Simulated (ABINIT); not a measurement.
# MgSi (Cmcm) in ABINIT: single point with PBEsol

Aim: the single point of MgSi with PBEsol.

All numbers are computed with ABINIT 10.8.3 (patched build); they aren't measurements. Logs are shortened: lines on timing, memory, paths and dates and some standing lists are left out, and cuts for length are marked. The log counts tension as positive stress, the text compression.

### 1 The undisturbed crystal

Symmetry: Cmcm, No. 63, orthorhombic system. The conventional cell has a = 3.005 Å, b = 10.852 Å, c = 4.340 Å, α = 90.00°, β = 90.00°, γ = 90.00°. Si (site symmetry m2m) is surrounded by 4 Si at 2.66 to 3.01 Å and 7 Mg at 2.83 to 3.00 Å. Mg (site symmetry m2m) has 7 Si at 2.83 to 3.00 Å and 6 Mg at 3.01 to 3.18 Å as nearest neighbours.

The cell comes from a database or a generator and needn't be the stable form of this composition.

### 2 Single point, PBEsol (atoms moved at random, drawn with an rms of 0.05 Å)

Input file run.abi:

```
# Pseudopotentials
pp_dirpath "./"
pseudos "Si.GGA_PBE-JTH.xml, Mg.GGA_PBE-JTH.xml"

# Structure
acell 3*1.0
rprim
     2.8393361790   -10.2536841878     0.0000000000
     2.8393361790    10.2536841878     0.0000000000
     0.0000000000     0.0000000000     8.2017477521
ntypat 2
znucl 14 12
natom 4
typat 1 1 2 2
xcart
     2.7753602562    -1.4173872727     6.1179543060
     2.9336106581     1.4855435114     2.0098300849
     2.8530444940     6.7662011219     2.1108182050
     2.7541191822    -6.7332560346     6.2242243516
chkprim 0
chksymtnons 0
tolsym 1.0e-6

# Plane-wave basis
ecut 19.0
pawecutdg 38.0
pawxcdev 0

# k points
kptopt 1
ngkpt 9 9 6
nshiftk 1
shiftk 0.0 0.0 0.0

# Exchange and correlation
ixc -116133

# Bands and occupations
nband 18
occopt 3
tsmear 0.00183747

# SCF cycle
nstep 100
tolvrs 1.0e-9

# Output
iomode 3
prtwf 0
prtden 0
prteig 0
prtebands 0
```

Potentials or basis: JTH PAW PBE v2.0.

The run is started by

```sh
> abinit run.abi > log 2>&1
```

run.abo:

```text
.Version 10.8.3 of ABINIT
 Symmetries : space group P1 (#  1); Bravais aP (primitive triclinic)
================================================================================
 Values of the parameters that define the memory need of the present run
     intxc =       0    ionmov =       0      iscf =      17    lmnmax =       8
     lnmax =       4     mgfft =      45  mpssoang =       2    mqgrid =    3001
     natom =       4  nloc_mem =       2    nspden =       1   nspinor =       1
    nsppol =       1      nsym =       1    n1xccc =       1    ntypat =       2
    occopt =       3   xclevel =       2
       mpw =        1908          nfft =       72900          nkpt =         244
 PAW method is used; the additional fine FFT grid is defined by:
   mgfftf=        60    nfftf =    172800
================================================================================
================================================================================

--------------------------------------------------------------------------------
------------- Echo of variables that govern the present computation ------------
--------------------------------------------------------------------------------
 -outvars: echo values of preprocessed input variables --------
            acell      1.0000000000E+00  1.0000000000E+00  1.0000000000E+00 Bohr
              amu      2.80855000E+01  2.43050000E+01
          chkprim           0
      chksymtnons           0
             ecut      1.90000000E+01 Hartree
                       outvar_i_n : Printing only first  50 k-points.
              ixc     -116133
                       outvar_i_n : Printing only first  50 k-points.
         kptrlatt        9    0    0      0    9    0      0    0    6
          kptrlen      4.92104865E+01
            natom           4
            nband          18
            ngfft          45      45      36
          ngfftdg          60      60      48
             nkpt         244
            nstep         100
             nsym           1
           ntypat           2
                       prtocc : prtvol=0, do not print more k-points.
           occopt           3
        pawecutdg      3.80000000E+01 Hartree
         pawxcdev           0
           prtden           0
        prtebands           0
           prteig           0
            prtwf           0
            rprim      2.8393361790E+00 -1.0253684188E+01  0.0000000000E+00
                       2.8393361790E+00  1.0253684188E+01  0.0000000000E+00
                       0.0000000000E+00  0.0000000000E+00  8.2017477521E+00
          spgroup           1
           tolsym      1.00000000E-06
           tolvrs      1.00000000E-09
           tsmear      1.83747000E-03 Hartree
            typat      1  1  2  2
           useylm           1
                       outvars : Printing only first  50 k-points.
           xangst      1.4686573986E+00 -7.5004904323E-01  3.2374819939E+00
                       1.5523999049E+00  7.8611577150E-01  1.0635562780E+00
                       1.5097661269E+00  3.5805194357E+00  1.1169968897E+00
                       1.4574171063E+00 -3.5630856463E+00  3.2937176802E+00
            xcart      2.7753602562E+00 -1.4173872727E+00  6.1179543060E+00
                       2.9336106581E+00  1.4855435114E+00  2.0098300849E+00
                       2.8530444940E+00  6.7662011219E+00  2.1108182050E+00
                       2.7541191822E+00 -6.7332560346E+00  6.2242243516E+00
             xred      5.5785000000E-01  4.1961799999E-01  7.4593300000E-01
                       4.4416199999E-01  5.8904099999E-01  2.4504900000E-01
                       1.7247399998E-01  8.3235399999E-01  2.5736200000E-01
                       8.1332699999E-01  1.5665999999E-01  7.5889000000E-01
            znucl       14.00000   12.00000

================================================================================

 chkinp: Checking input parameters for consistency.

================================================================================
== DATASET  1 ==================================================================

--- !DatasetInfo
iteration_state: {dtset: 1, }
dimensions: {natom: 4, nkpt: 244, mband: 18, nsppol: 1, nspinor: 1, nspden: 1, mpw: 1908, }
cutoff_energies: {ecut:  19.0, pawecutdg:  38.0, }
electrons: {nelect:   2.80000000E+01, charge:   0.00000000E+00, occopt:   3.00000000E+00, tsmear:   1.83747000E-03, }
meta: {optdriver: 0, ionmov: 0, optcell: 0, iscf: 17, paral_kgb: 0, }
...

 Real(R)+Recip(G) space primitive vectors, cartesian coordinates (Bohr,Bohr^-1):
 R(1)=  2.8393362-10.2536842  0.0000000  G(1)=  0.1760975 -0.0487630  0.0000000
 R(2)=  2.8393362 10.2536842  0.0000000  G(2)=  0.1760975  0.0487630  0.0000000
 R(3)=  0.0000000  0.0000000  8.2017478  G(3)=  0.0000000  0.0000000  0.1219252
 Unit cell volume ucvol=  4.7756573E+02 bohr^3
 Angles (23,13,12)=  9.00000000E+01  9.00000000E+01  1.49044235E+02 degrees

 Coarse grid specifications (used for wave-functions):

 getcut: wavevector=  0.0000  0.0000  0.0000  ngfft=  45  45  36
         ecut(hartree)=     19.000   => boxcut(ratio)=   2.10774

 Fine grid specifications (used for densities):

 getcut: wavevector=  0.0000  0.0000  0.0000  ngfft=  60  60  48
         ecut(hartree)=     38.000   => boxcut(ratio)=   2.03254

--- Pseudopotential description ------------------------------------------------
- pspini: atom type   1  psp file is ./Si.GGA_PBE-JTH.xml
 Pseudopotential format is: paw10
 basis_size (lnmax)=  4 (lmn_size=  8), orbitals=   0   0   1   1
 Spheres core radius: rc_sph= 1.90944987
 Shapefunction is BESSEL type: shapef(r,l)=aa(1,l)*jl(q(1,l)*r)+aa(2,l)*jl(q(2,l)*r)
 Radius for shape functions =  1.60149249
 Compensation charge density is not taken into account in XC energy/potential

- pspini: atom type   2  psp file is ./Mg.GGA_PBE-JTH.xml
[... 63 lines left out ...]

--- !ResultsGS
iteration_state: {dtset: 1, }
comment   : Summary of ground state results
lattice_vectors:
- [  2.8393362, -10.2536842,   0.0000000, ]
- [  2.8393362,  10.2536842,   0.0000000, ]
- [  0.0000000,   0.0000000,   8.2017478, ]
lattice_lengths: [  10.63954,   10.63954,    8.20175, ]
lattice_angles: [ 90.000,  90.000, 149.044, ] # degrees, (23, 13, 12)
lattice_volume:   4.7756573E+02
convergence: {deltae: -1.132E-09, res2:  7.337E-10, residm:  1.293E-08, diffor: null, }
etotal    :  -1.34829172E+02
entropy   :   0.00000000E+00
fermie    :   2.42703213E-01
cartesian_stress_tensor: # hartree/bohr^3
- [  7.45980556E-05,  -5.56262832E-06,   2.57412109E-06, ]
- [ -5.56262832E-06,   4.47232709E-05,   1.58308036E-06, ]
- [  2.57412109E-06,   1.58308036E-06,   3.60043259E-05, ]
pressure_GPa:  -1.5233E+00
xred      :
- [  5.5785E-01,   4.1962E-01,   7.4593E-01, Si]
- [  4.4416E-01,   5.8904E-01,   2.4505E-01, Si]
- [  1.7247E-01,   8.3235E-01,   2.5736E-01, Mg]
- [  8.1333E-01,   1.5666E-01,   7.5889E-01, Mg]
cartesian_forces: # hartree/bohr
- [  2.23774042E-03,   3.78962713E-03,   2.29148474E-03, ]
- [ -3.82432973E-03,  -5.00418132E-03,   3.15025161E-03, ]
- [ -1.68995400E-03,   5.77632829E-03,  -2.21023416E-03, ]
- [  3.27654331E-03,  -4.56177410E-03,  -3.23150219E-03, ]
force_length_stats: {min:   4.96182006E-03, max:   7.04211714E-03, mean:   6.22380988E-03, }
...

 Integrated electronic density in atomic spheres:
 ------------------------------------------------
 Atom  Sphere_radius  Integrated_density
    1        1.90945          1.44676033
    2        1.90945          1.44937296
    3        1.90158          8.23583499
    4        1.90158          8.23729897

================================================================================

 ----iterations are completed or convergence reached----

 Mean square residual over all n,k,spin=   55.294E-12; max=  12.932E-09
 reduced coordinates (array xred) for    4 atoms
       0.557850000000      0.419617999995      0.745933000004
       0.444161999993      0.589040999989      0.245048999999
       0.172473999985      0.832353999990      0.257362000003
       0.813326999992      0.156659999987      0.758890000001
 rms dE/dt=  4.3075E-02; max dE/dt=  6.4050E-02; dE/dt below (all hartree)
    1       0.032526617074     -0.045220756394     -0.018725093548
    2      -0.040430062453      0.062160433367     -0.025768482820
    3       0.064049668198     -0.054439717773      0.018196869315
    4      -0.056055524285      0.037462363724      0.026573052083

 cartesian coordinates (angstrom) at end:
    1      1.46865739863060    -0.75004904322795     3.23748199388473
    2      1.55239990487551     0.78611577150439     1.06355627799479
    3      1.50976612689284     3.58051943566673     1.11699688968739
    4      1.45741710634232    -3.56308564626818     3.29371768017973

 cartesian forces (hartree/bohr) at end:
    1      0.00223774042306     0.00378962713019     0.00229148473883
    2     -0.00382432973418    -0.00500418131878     0.00315025161202
    3     -0.00168995399907     0.00577632828840    -0.00221023416051
    4      0.00327654331020    -0.00456177409981    -0.00323150219034
 frms,max,avg= 3.6206151E-03 5.7763283E-03  -2.334E-06  1.565E-06 -8.423E-06 h/b

 cartesian forces (eV/Angstrom) at end:
    1      0.11506923910693     0.19487046213089     0.11783288294120
    2     -0.19665494177632    -0.25732534961246     0.16199245107035
    3     -0.08690092863087     0.29703074321300    -0.11365481021735
    4      0.16848663130026    -0.23457585573143    -0.16617052379420
 frms,max,avg= 1.8617951E-01 2.9703074E-01  -1.200E-04  8.048E-05 -4.331E-04 e/A
 length scales=  1.000000000000  1.000000000000  1.000000000000 bohr
              =  0.529177210544  0.529177210544  0.529177210544 angstroms
 Fermi (or HOMO) energy (hartree) =   0.24270   Average Vxc (hartree)=  -0.36034
 Eigenvalues (hartree) for nkpt= 244  k points:
 kpt#   1, nband= 18, wtk=  0.00206, kpt=  0.0000  0.0000  0.0000 (reduced coord)
  -2.53316   -2.53291   -1.31849   -1.31845   -1.31809   -1.31801   -1.31780   -1.31775
  -0.17228   -0.00983    0.06077    0.10237    0.16099    0.27384    0.32541    0.33315
   0.34466    0.37356
      occupation numbers for kpt#   1
   2.00000    2.00000    2.00000    2.00000    2.00000    2.00000    2.00000    2.00000
   2.00000    2.00000    2.00000    2.00000    2.00000    0.00000    0.00000    0.00000
   0.00000    0.00000
 prteigrs : prtvol=0 or 1, do not print more k-points.

--- !EnergyTerms
iteration_state     : {dtset: 1, }
comment             : Components of total free energy in Hartree
kinetic             :  9.91021936226113E+00
hartree             :  3.27042345980810E+01
xc                  : -7.13096618231754E+00
Ewald energy        : -6.25541597608286E+01
psp_core            :  1.91513691209849E+00
local_psp           : -9.52308930984614E+01
PAW spherical_terms : -1.44422272024650E+01
internal            : -1.34828655371632E+02
'-kT*entropy'       : -5.13073851242167E-04
total_energy        : -1.34829168445483E+02
total_energy_eV     : -3.66888857979448E+03
...

--- !EnergyTermsDC
iteration_state     : {dtset: 1, }
comment             : '"Double-counting" decomposition of free energy'
band_energy         : -2.50310792758860E+01
Ewald energy        : -6.25541597608286E+01
psp_core            :  1.91513691209849E+00
xc_dc               : -3.32932007333530E+01
PAW spherical_terms : -1.58653558238242E+01
internal            : -1.34828658681793E+02
'-kT*entropy'       : -5.13073851242167E-04
total_energy_dc     : -1.34829171755645E+02
total_energy_dc_eV  : -3.66888866986856E+03
...

--- !EnergyTermsWithPAWCore
iteration_state     : {dtset: 1, }
comment             : 'Components of total free energy, including PAW core contributions'
Total energy        : -9.78814155659635E+02
Total energy DC     : -9.78814158969797E+02
Total energy (eV)   : -2.66348900526881E+04
Total energy DC (eV): -2.66348901427622E+04
...

 Cartesian components of stress tensor (hartree/bohr^3)
  sigma(1 1)=  7.45980556E-05  sigma(3 2)=  1.58308036E-06
  sigma(2 2)=  4.47232709E-05  sigma(3 1)=  2.57412109E-06
  sigma(3 3)=  3.60043259E-05  sigma(2 1)= -5.56262832E-06

-Cartesian components of stress tensor (GPa)         [Pressure= -1.5233E+00 GPa]
- sigma(1 1)=  2.19475057E+00  sigma(3 2)=  4.65758322E-02
- sigma(2 2)=  1.31580406E+00  sigma(3 1)=  7.57332571E-02
- sigma(3 3)=  1.05928384E+00  sigma(2 1)= -1.63658176E-01

== END DATASET(S) ==============================================================
================================================================================

 -outvars: echo values of variables after computation  --------
            acell      1.0000000000E+00  1.0000000000E+00  1.0000000000E+00 Bohr
           etotal     -1.3482917176E+02
            fcart      2.2377404231E-03  3.7896271302E-03  2.2914847388E-03
                      -3.8243297342E-03 -5.0041813188E-03  3.1502516120E-03
                      -1.6899539991E-03  5.7763282884E-03 -2.2102341605E-03
                       3.2765433102E-03 -4.5617740998E-03 -3.2315021903E-03
            rprim      2.8393361790E+00 -1.0253684188E+01  0.0000000000E+00
                       2.8393361790E+00  1.0253684188E+01  0.0000000000E+00
                       0.0000000000E+00  0.0000000000E+00  8.2017477521E+00
           strten      7.4598055554E-05  4.4723270890E-05  3.6004325898E-05
                       1.5830803590E-06  2.5741210881E-06 -5.5626283248E-06
           xangst      1.4686573986E+00 -7.5004904323E-01  3.2374819939E+00
                       1.5523999049E+00  7.8611577150E-01  1.0635562780E+00
                       1.5097661269E+00  3.5805194357E+00  1.1169968897E+00
                       1.4574171063E+00 -3.5630856463E+00  3.2937176802E+00
             xred      5.5785000000E-01  4.1961799999E-01  7.4593300000E-01
                       4.4416199999E-01  5.8904099999E-01  2.4504900000E-01
                       1.7247399998E-01  8.3235399999E-01  2.5736200000E-01
                       8.1332699999E-01  1.5665999999E-01  7.5889000000E-01
 Calculation completed.
```

Wall time 27 min (1 thread of Intel Xeon Platinum 8259CL at 2.50GHz (Skylake/Cascade Lake), shared host); peak memory 0.31 GiB.

Results:

| Quantity | Value |
| --- | --- |
| Free energy | -3668.8887 eV |
| Pressure | -1.5 GPa |
| Largest force | 0.362 eV/Å |
| Band gap on the k mesh | none (metal or under the smearing width) |
| Valence electrons inside the program's atomic spheres | Si 1.45; Mg 8.24 |

Forces in eV/Å, atoms in the order of the input:
```
Si   0.115  0.195  0.118
Si  -0.197 -0.257  0.162
Mg  -0.087  0.297 -0.114
Mg   0.168 -0.235 -0.166
```

Stress tensor (GPa, compression positive):
```
-2.19  0.16 -0.08
 0.16 -1.32 -0.05
-0.08 -0.05 -1.06
```

Levels at points of the mesh, in eV from the Fermi level:
```
           k point  band 11  band 12  band 13  band 14  band 15  band 16  band 17  band 18
(0.00, 0.00, 0.00)    -4.95    -3.82    -2.22     0.85     2.25     2.46     2.77     3.56
(0.00, 0.00, 0.50)    -4.15    -4.14    -2.71    -2.70     4.83     4.85     5.51     5.53
```

Caveat: the PAW data sets were made with another functional, which shifts forces and pressure a little.
